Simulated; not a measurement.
# GaGe3 (Fm-3m): a series of runs

Runs on GaGe3. Level: LDA. Tasks: band structure, single point, equation of state.

Everything below comes from runs of the program. Logs are shortened: lines on timing, memory, paths and dates and some standing lists are left out, and cuts for length are marked.

**1. The crystal as given**

The structure is cubic, space group Fm-3m (No. 225). The conventional cell has a = 6.774 Å, b = 6.774 Å, c = 6.774 Å, α = 90.00°, β = 90.00°, γ = 90.00°. Around Ge (site symmetry m-3m) lie 8 Ge at 2.93 Å. Around Ge (site symmetry -43m) lie 4 Ge at 2.93 Å and 4 Ga at 2.93 Å. Ga (site symmetry m-3m) is surrounded by 8 Ge at 2.93 Å.

The cell comes from a database or a generator and needn't be the stable form of this composition.

**2. Band structure, LDA**

input.yaml reads:

```yaml
crystal:
  lattice:
    - [0.0, 3.387167, 3.387167]
    - [3.387167, 0.0, 3.387167]
    - [3.387167, 3.387167, 0.0]
  atoms:
    - { symbol: Ge, position: [0.5, 0.5, 0.5] }
    - { symbol: Ge, position: [0.75, 0.75, 0.75] }
    - { symbol: Ge, position: [0.25, 0.25, 0.25] }
    - { symbol: Ga, position: [0.0, 0.0, 0.0] }
hamiltonian:
  xc: lda
  pseudopotentials: { kind: paw }
kpoints:
  mp_grid: { grid: [7, 7, 7] }
  band_path:
    path:
      - [[0.0, 0.0, 0.0], [0.5, 0.0, 0.5], [0.5, 0.25, 0.75], [0.375, 0.375, 0.75], [0.0, 0.0, 0.0], [0.5, 0.5, 0.5], [0.625, 0.25, 0.625], [0.5, 0.25, 0.75], [0.5, 0.5, 0.5], [0.375, 0.375, 0.75]]
      - [[0.625, 0.25, 0.625], [0.5, 0.0, 0.5]]
    npoints: 14
scf:
  occupations: { method: fermi_dirac, width: 0.05 }
  n_extra_bands: 10
output:
  forces: true
  stress: true
  eigenvalues: true
  fatbands: true
  write_density: true
  write_potential: true
  elf: true
  volumetric_format: npy
```

Potentials or basis: built-in PAW.

On the command line:

```console
$ dft run input.yaml --threads 2 --pin off --max-ram 5632MiB --backend cpu --events-out ev --progress --plain --runs-dir out
```

Output:

```text
Warning: RAYON_NUM_THREADS=2 ignored (pool sized by the plan → 2); use --threads N
scf.n_extra_bands = 10 over 28 filled bands (N_el = 55.0): the run solves 38 bands
Engine: dft, aarch64-unknown-linux-gnu
Pseudopotentials: kind: paw
Pseudopotential: Ge, paw, valence charge 14, recommended cutoff 420 eV (normal), Ge.paw
Pseudopotential: Ga, paw, valence charge 13, recommended cutoff 420 eV (normal), Ga.paw
Functional definition: SPW92
  exchange = slater_x
  correlation = pw_c
Crystal: 4 atoms, lattice volume = 77.721 Å³
Basis set: ecut = 420 eV, 1471 PW (Γ)
Bands: 38, of which v1, the nominal top of the filled ones, is band 28 counted from 1 (27 counted from 0)
Symmetry: 48 space group operations
Space group: Fm-3m (ITA 225), of the structure as read, at distance tolerance 4.3e-5 Å
k-points: 20 of 343
Non-local potential: Ge, projectors of the file, l = 0: 2, l = 1: 2, l = 2: 3, l = 3: 1
Non-local potential: Ga, projectors of the file, l = 0: 2, l = 1: 2, l = 2: 3, l = 3: 1
PAW form: soft (Blöchl's): semilocal exchange-correlation on the pseudo side does not see the compensation charge
PAW frozen core: Ge, regenerated for the run's functional, and the local potential with it (the file was generated under x = pbe(κ = 0.804, μ = 0.2195149727645171), c = pbe(β = 0.06672455060314922))
PAW frozen core: Ga, regenerated for the run's functional, and the local potential with it (the file was generated under x = pbe(κ = 0.804, μ = 0.2195149727645171), c = pbe(β = 0.06672455060314922))
PAW one-centre angular grid: Ge, 590 points (default); XC on 64 Gauss nodes
PAW one-centre angular grid: Ga, 590 points (default); XC on 64 Gauss nodes
Initial density: superposition of atomic densities (neutral atoms: chi_scale 0, normalization atom), corrected by the library's trained network
Initial wavefunctions: pseudopotential atomic-orbital guess
Functional: x = slater, c = lda
SCF iter   1: F=—  HF=-16353.132620 eV  |F-HF|=—  |Δ(HF+E_count)|=         —  Δρ=5.01e-3  dr2=9.65e-3  ethr=1.77e-3  ⟨swp⟩=6.4  Hψ=2964  notcnv=0  defer=8
preconditioner: auto → none  [insulator: Δε(μ)=0.136 eV  Ē_g=22.715 eV  σ=0.050 eV  W_gap=0.59  n_scr=14 (ndim 8)  ℏωp=31.2 eV  f_vac=0.000  D(μ)=1.19/eV (n_scr^D=8)  ε∞_Penn≈2.9]
SCF iter   2: F=—  HF=-16353.127292 eV  |F-HF|=—  |Δ(HF+E_count)|=   5.33e-3  Δρ=2.13e-3  dr2=1.88e-3  ethr=1.75e-5  ⟨swp⟩=2.5  Hψ=1265  notcnv=0  defer=26
SCF iter   3: F=—  HF=-16353.126683 eV  |F-HF|=—  |Δ(HF+E_count)|=   6.09e-4  Δρ=4.12e-4  dr2=5.64e-5  ethr=3.41e-6  ⟨swp⟩=2.1  Hψ=890  notcnv=0  defer=26
SCF iter   4: F=—  HF=-16353.126648 eV  |F-HF|=—  |Δ(HF+E_count)|=   3.47e-5  Δρ=6.99e-5  dr2=2.83e-6  ethr=1.03e-7  ⟨swp⟩=2.0  Hψ=1107  notcnv=0  defer=26
SCF iter   5: F=—  HF=-16353.126644 eV  |F-HF|=—  |Δ(HF+E_count)|=   3.60e-6  Δρ=1.64e-5  dr2=9.81e-8  ethr=5.15e-9  ⟨swp⟩=2.0  Hψ=972  notcnv=0  defer=26
SCF iter   6: F=-16353.126644 eV  HF=-16353.126644 eV  |F-HF|=1.12e-8  |Δ(HF+E_count)|=   2.37e-8  Δρ=5.50e-6  dr2=1.20e-8  ethr=1.78e-10  ⟨swp⟩=11.4  Hψ=4755  notcnv=0
SCF 1 converged in 6 iterations: F = -16353.126644 eV  dr2 = 1.20e-8
NSCF: frozen V_eff on 142 k-points
SCF converged after 6 iterations
Free energy (F): -16353.126644 eV
Harris-Foulkes:  -16353.126644 eV  (|F-HF|=1.12e-8)
Internal energy: -16353.116299 eV  (E = F + TS)
E sigma→0 (E₀):  -16353.121471 eV
Entropy (-TS):   -0.010346 eV (-2.586 meV/atom)
Fermi energy:    9.920046 eV
--- Per-component energies (eV) ---
  E_band       = -418.327637
  E_kinetic    = 445.740304
  E_local      = -8278.021186  (includes V_loc(G=0)·N_el)
  E_nonlocal   = 1676.516963
  E_hartree    = 3663.185592
  E_xc         = -294.555318
  E_vxc        = -253.524428  (∫ρ·V_xc dr)
  E_paw        = -7720.435379  (= ΣΔE_a)
  E_vpaw       = -1335.417909  (= ΣTr[D̂ρ^β])
  E_aug_tail   = 0.000587  (compensation charges beyond the density's cutoff)
  E_ewald      = -5853.001319
  E_core_change = 7.453459  (= ΣΔE_core)
  E_smearing   = -0.010346  (= −TS)
  E_closure    = 0.000000  (closes the sum)
  Σ components = -16353.126644   (vs F -16353.126644, Δ=0.00e0)
--- Forces (eV/Å), atoms counted from 1 ---
  atom   1  Ge     0.00000000    -0.00000000     0.00000000
  atom   2  Ge    -0.00000000    -0.00000000     0.00000000
  atom   3  Ge    -0.00000000    -0.00000000    -0.00000000
  atom   4  Ga     0.00000000    -0.00000000    -0.00000000
  max |Σ_I F_I| component: 8.10e-18 eV/Å
--- Stress (GPa, compression-positive) ---
       -5.500715       0.000000      -0.000000
        0.000000      -5.500715       0.000000
        0.000000      -0.000000      -5.500715
  P = ⅓ Tr σ = -5.5007 GPa (-55.007 kbar)
--- Band table (eV; the first three rows and the last of 20) ---
  k-point 0: bands = ["-14.8050", "-14.8050", "-14.7991", "-14.7991", "-14.7991", "-14.7801", "-14.7801", "-14.7801", "-14.7407", "-14.7407", "-14.7296", "-14.7296", "-14.7180", "-14.7180", "-14.7180", "-4.8640", "-4.8640", "-4.8640", "-4.8391", "-4.8391", "-2.5179", "4.0941", "5.2068", "8.4464", "8.4464", "8.4464", "8.6048", "8.7272", "8.7272", "8.7272", "10.2308", "10.2308", "10.2308", "14.8250", "14.8250", "19.5306", "19.5306", "19.5306"]
  k-point 1: bands = ["-14.8028", "-14.8028", "-14.8028", "-14.8012", "-14.8012", "-14.7775", "-14.7775", "-14.7730", "-14.7434", "-14.7434", "-14.7307", "-14.7307", "-14.7216", "-14.7165", "-14.7165", "-4.8656", "-4.8629", "-4.8629", "-4.8395", "-4.8395", "-2.3234", "3.6640", "4.7112", "7.3973", "7.8432", "7.8432", "8.0330", "9.3164", "9.3164", "10.1513", "10.1513", "10.8150", "11.8125", "15.6768", "15.6768", "18.0389", "19.0666", "19.0666"]
  k-point 2: bands = ["-14.8084", "-14.8084", "-14.8040", "-14.7922", "-14.7922", "-14.7732", "-14.7732", "-14.7655", "-14.7506", "-14.7506", "-14.7334", "-14.7334", "-14.7281", "-14.7136", "-14.7136", "-4.8697", "-4.8608", "-4.8608", "-4.8400", "-4.8400", "-1.7422", "2.2446", "4.2333", "6.3808", "7.4703", "7.4703", "8.7086", "8.7086", "8.9163", "11.4081", "11.4081", "13.3397", "14.4230", "15.5922", "17.3876", "17.3876", "17.7790", "17.7790"]
  k-point 19: bands = ["-14.8141", "-14.8072", "-14.8038", "-14.7868", "-14.7795", "-14.7748", "-14.7733", "-14.7648", "-14.7529", "-14.7526", "-14.7433", "-14.7386", "-14.7237", "-14.7170", "-14.7060", "-4.8698", "-4.8642", "-4.8533", "-4.8470", "-4.8395", "0.6538", "1.0235", "1.5918", "3.1917", "6.9758", "8.7467", "8.8500", "9.3748", "12.4856", "13.1852", "13.2450", "14.7740", "15.2009", "16.2886", "16.5468", "16.8429", "20.5042", "20.8182"]
```

Run time: 8.4 s. Hardware: 2 threads of Arm Neoverse V2, shared host; peak memory 0.46 GiB.

Results:

- Free energy: -16353.1266 eV
- Pressure: -5.5 GPa
- Band gap on the k mesh: none (metal or under the smearing width)

Levels at the corners of the path, in eV from the Fermi level:
```csv
point,band 24,band 25,band 26,band 27,band 28,band 29,band 30,band 31
Γ,-1.47,-1.47,-1.47,-1.32,-1.19,-1.19,-1.19,0.31
X,-5.78,-4.69,-4.69,2.84,3.00,3.00,3.32,3.72
W,-7.14,-1.75,-1.75,-1.37,-1.15,3.47,3.61,4.24
K,-6.02,-4.28,-1.85,0.25,0.79,1.75,2.41,3.45
Γ,-1.47,-1.47,-1.47,-1.32,-1.19,-1.19,-1.19,0.31
L,-4.22,-2.48,-2.48,-1.94,-1.94,1.74,1.75,4.03
U,-6.02,-4.28,-1.85,0.25,0.79,1.75,2.41,3.45
W,-7.14,-1.75,-1.75,-1.37,-1.15,3.47,3.61,4.24
L,-4.22,-2.48,-2.48,-1.94,-1.94,1.74,1.75,4.03
K,-6.02,-4.28,-1.85,0.25,0.79,1.75,2.41,3.45
U,-6.02,-4.28,-1.85,0.25,0.79,1.75,2.41,3.45
X,-5.78,-4.69,-4.69,2.84,3.00,3.00,3.32,3.72
```

Caveat: the PAW data sets come from PBE, with cores solved anew for the run's functional, which leaves a small shift of forces and pressure.

**3. Single point, LDA, 18.26 Å³/atom (volume scaled by 0.94)**

input.yaml reads:

```yaml
crystal:
  lattice:
    - [0.0, 3.3180217411, 3.3180217411]
    - [3.3180217411, 0.0, 3.3180217411]
    - [3.3180217411, 3.3180217411, 0.0]
  atoms:
    - { symbol: Ge, position: [0.5, 0.5, 0.5] }
    - { symbol: Ge, position: [0.75, 0.75, 0.75] }
    - { symbol: Ge, position: [0.25, 0.25, 0.25] }
    - { symbol: Ga, position: [0.0, 0.0, 0.0] }
hamiltonian:
  xc: lda
  pseudopotentials: { kind: paw }
kpoints:
  mp_grid: { grid: [7, 7, 7] }
scf:
  occupations: { method: fermi_dirac, width: 0.05 }
output:
  forces: true
  stress: true
  eigenvalues: true
  write_density: true
  write_potential: true
  elf: true
  volumetric_format: npy
```

Potentials or basis: built-in PAW.

On the command line:

```console
$ dft run input.yaml --threads 2 --pin off --max-ram 5632MiB --backend cpu --events-out ev --progress --plain --runs-dir out
```

Run time: 2 s. Hardware: 2 threads of Arm Neoverse V2, shared host; peak memory 0.36 GiB.

The run converged. Its results:

```
Free energy            : -16353.2362 eV
Pressure               : -1.8 GPa
Band gap on the k mesh : none (metal or under the smearing width)
```

Caveat: the PAW data sets come from PBE, with cores solved anew for the run's functional, which leaves a small shift of forces and pressure.

**4. Single point, LDA, 18.65 Å³/atom (volume scaled by 0.96)**

input.yaml, as its differences from that of step 3:

```diff
@@ -2,5 +2,5 @@
   lattice:
-    - [0.0, 3.3180217411, 3.3180217411]
-    - [3.3180217411, 0.0, 3.3180217411]
-    - [3.3180217411, 3.3180217411, 0.0]
+    - [0.0, 3.3413888613, 3.3413888613]
+    - [3.3413888613, 0.0, 3.3413888613]
+    - [3.3413888613, 3.3413888613, 0.0]
   atoms:
@@ -21,5 +21 @@
   eigenvalues: true
-  write_density: true
-  write_potential: true
-  elf: true
-  volumetric_format: npy
```

On the command line:

```console
$ dft run input.yaml --threads 2 --pin off --max-ram 5632MiB --backend cpu --events-out ev --progress --plain --runs-dir out
```

Wall time 1.6 s (2 threads of Arm Neoverse V2, shared host); peak memory 0.36 GiB.

The run converged. Its results:

| Item | Value |
| --- | --- |
| Free energy | -16353.2119 eV |
| Pressure | -3.2 GPa |
| Band gap on the k mesh | none (metal or under the smearing width) |

Caveat: the PAW data sets come from PBE, with cores solved anew for the run's functional, which leaves a small shift of forces and pressure.

**5. Single point, LDA, 19.04 Å³/atom (volume scaled by 0.98)**

input.yaml, as its differences from that of step 4:

```diff
@@ -2,5 +2,5 @@
   lattice:
-    - [0.0, 3.3413888613, 3.3413888613]
-    - [3.3413888613, 0.0, 3.3413888613]
-    - [3.3413888613, 3.3413888613, 0.0]
+    - [0.0, 3.3644336506, 3.3644336506]
+    - [3.3644336506, 0.0, 3.3644336506]
+    - [3.3644336506, 3.3644336506, 0.0]
   atoms:
@@ -21 +21,5 @@
   eigenvalues: true
+  write_density: true
+  write_potential: true
+  elf: true
+  volumetric_format: npy
```

On the command line:

```console
$ dft run input.yaml --threads 2 --pin off --max-ram 5632MiB --backend cpu --events-out ev --progress --plain --runs-dir out
```

Wall time 2.5 s (2 threads of Arm Neoverse V2, shared host); peak memory 0.36 GiB.

Results (log left out):

- Free energy: -16353.1749 eV
- Pressure: -4.4 GPa
- Band gap on the k mesh: none (metal or under the smearing width)

Caveat: the PAW data sets come from PBE, with cores solved anew for the run's functional, which leaves a small shift of forces and pressure.

**6. Single point, LDA, 19.43 Å³/atom**

input.yaml, as its differences from that of step 5:

```diff
@@ -2,5 +2,5 @@
   lattice:
-    - [0.0, 3.3644336506, 3.3644336506]
-    - [3.3644336506, 0.0, 3.3644336506]
-    - [3.3644336506, 3.3644336506, 0.0]
+    - [0.0, 3.387167, 3.387167]
+    - [3.387167, 0.0, 3.387167]
+    - [3.387167, 3.387167, 0.0]
   atoms:
@@ -21,5 +21 @@
   eigenvalues: true
-  write_density: true
-  write_potential: true
-  elf: true
-  volumetric_format: npy
```

Potentials or basis: built-in PAW.

On the command line:

```console
$ dft run input.yaml --threads 2 --pin off --max-ram 5632MiB --backend cpu --events-out ev --progress --plain --runs-dir out
```

Run time: 1.6 s. Hardware: 2 threads of Arm Neoverse V2, shared host; peak memory 0.36 GiB.

Results (log left out):

- Free energy: -16353.1266 eV
- Pressure: -5.5 GPa
- Band gap on the k mesh: none (metal or under the smearing width)

Caveat: the PAW data sets come from PBE, with cores solved anew for the run's functional, which leaves a small shift of forces and pressure.

**7. Single point, LDA, 19.82 Å³/atom (volume scaled by 1.02)**

input.yaml, as its differences from that of step 6:

```diff
@@ -2,5 +2,5 @@
   lattice:
-    - [0.0, 3.387167, 3.387167]
-    - [3.387167, 0.0, 3.387167]
-    - [3.387167, 3.387167, 0.0]
+    - [0.0, 3.4095992233, 3.4095992233]
+    - [3.4095992233, 0.0, 3.4095992233]
+    - [3.4095992233, 3.4095992233, 0.0]
   atoms:
@@ -21 +21,5 @@
   eigenvalues: true
+  write_density: true
+  write_potential: true
+  elf: true
+  volumetric_format: npy
```

On the command line:

```console
$ dft run input.yaml --threads 2 --pin off --max-ram 5632MiB --backend cpu --events-out ev --progress --plain --runs-dir out
```

Run time: 2.4 s. Hardware: 2 threads of Arm Neoverse V2, shared host; peak memory 0.37 GiB.

The run converged. Its results:

```
Free energy            : -16353.0686 eV
Pressure               : -6.5 GPa
Band gap on the k mesh : none (metal or under the smearing width)
```

Caveat: the PAW data sets come from PBE, with cores solved anew for the run's functional, which leaves a small shift of forces and pressure.

**8. Single point, LDA, 20.21 Å³/atom (volume scaled by 1.04)**

input.yaml, as its differences from that of step 7:

```diff
@@ -2,5 +2,5 @@
   lattice:
-    - [0.0, 3.4095992233, 3.4095992233]
-    - [3.4095992233, 0.0, 3.4095992233]
-    - [3.4095992233, 3.4095992233, 0.0]
+    - [0.0, 3.4317400984, 3.4317400984]
+    - [3.4317400984, 0.0, 3.4317400984]
+    - [3.4317400984, 3.4317400984, 0.0]
   atoms:
@@ -21,5 +21 @@
   eigenvalues: true
-  write_density: true
-  write_potential: true
-  elf: true
-  volumetric_format: npy
```

On the command line:

```console
$ dft run input.yaml --threads 2 --pin off --max-ram 5632MiB --backend cpu --events-out ev --progress --plain --runs-dir out
```

Wall time 1.8 s (2 threads of Arm Neoverse V2, shared host); peak memory 0.37 GiB.

The run converged. Its results:

```yaml
Free_energy: -16353.0018 eV
Pressure: -7.3 GPa
Band_gap_on_the_k_mesh: none (metal or under the smearing width)
```

Caveat: the PAW data sets come from PBE, with cores solved anew for the run's functional, which leaves a small shift of forces and pressure.

**9. Single point, LDA, 20.60 Å³/atom (volume scaled by 1.06)**

input.yaml, as its differences from that of step 8:

```diff
@@ -2,5 +2,5 @@
   lattice:
-    - [0.0, 3.4317400984, 3.4317400984]
-    - [3.4317400984, 0.0, 3.4317400984]
-    - [3.4317400984, 3.4317400984, 0.0]
+    - [0.0, 3.4535989049, 3.4535989049]
+    - [3.4535989049, 0.0, 3.4535989049]
+    - [3.4535989049, 3.4535989049, 0.0]
   atoms:
@@ -21 +21,5 @@
   eigenvalues: true
+  write_density: true
+  write_potential: true
+  elf: true
+  volumetric_format: npy
```

Potentials or basis: built-in PAW.

On the command line:

```console
$ dft run input.yaml --threads 2 --pin off --max-ram 5632MiB --backend cpu --events-out ev --progress --plain --runs-dir out
```

Wall time 2.5 s (2 threads of Arm Neoverse V2, shared host); peak memory 0.38 GiB.

The run converged. Its results:

```yaml
Free_energy: -16352.9274 eV
Pressure: -8.0 GPa
Band_gap_on_the_k_mesh: none (metal or under the smearing width)
```

Caveat: the PAW data sets come from PBE, with cores solved anew for the run's functional, which leaves a small shift of forces and pressure.

**10. Equation of state, LDA**

No new run: the results of the series are fitted here.

Results:

```yaml
Equilibrium_volume: "17.83 Å³/atom (rough: see the caveat)"
Bulk_modulus: 79 GPa (rough)
```

Energy against volume, from the lowest point:
| volume (Å³/atom) | energy (meV/atom) |
| --- | --- |
| 18.264 | 0.00 |
| 18.653 | 6.06 |
| 19.042 | 15.32 |
| 19.430 | 27.39 |
| 19.819 | 41.90 |
| 20.208 | 58.59 |
| 20.596 | 77.19 |

Caveat: the minimum lies near or beyond the end of the volumes run.
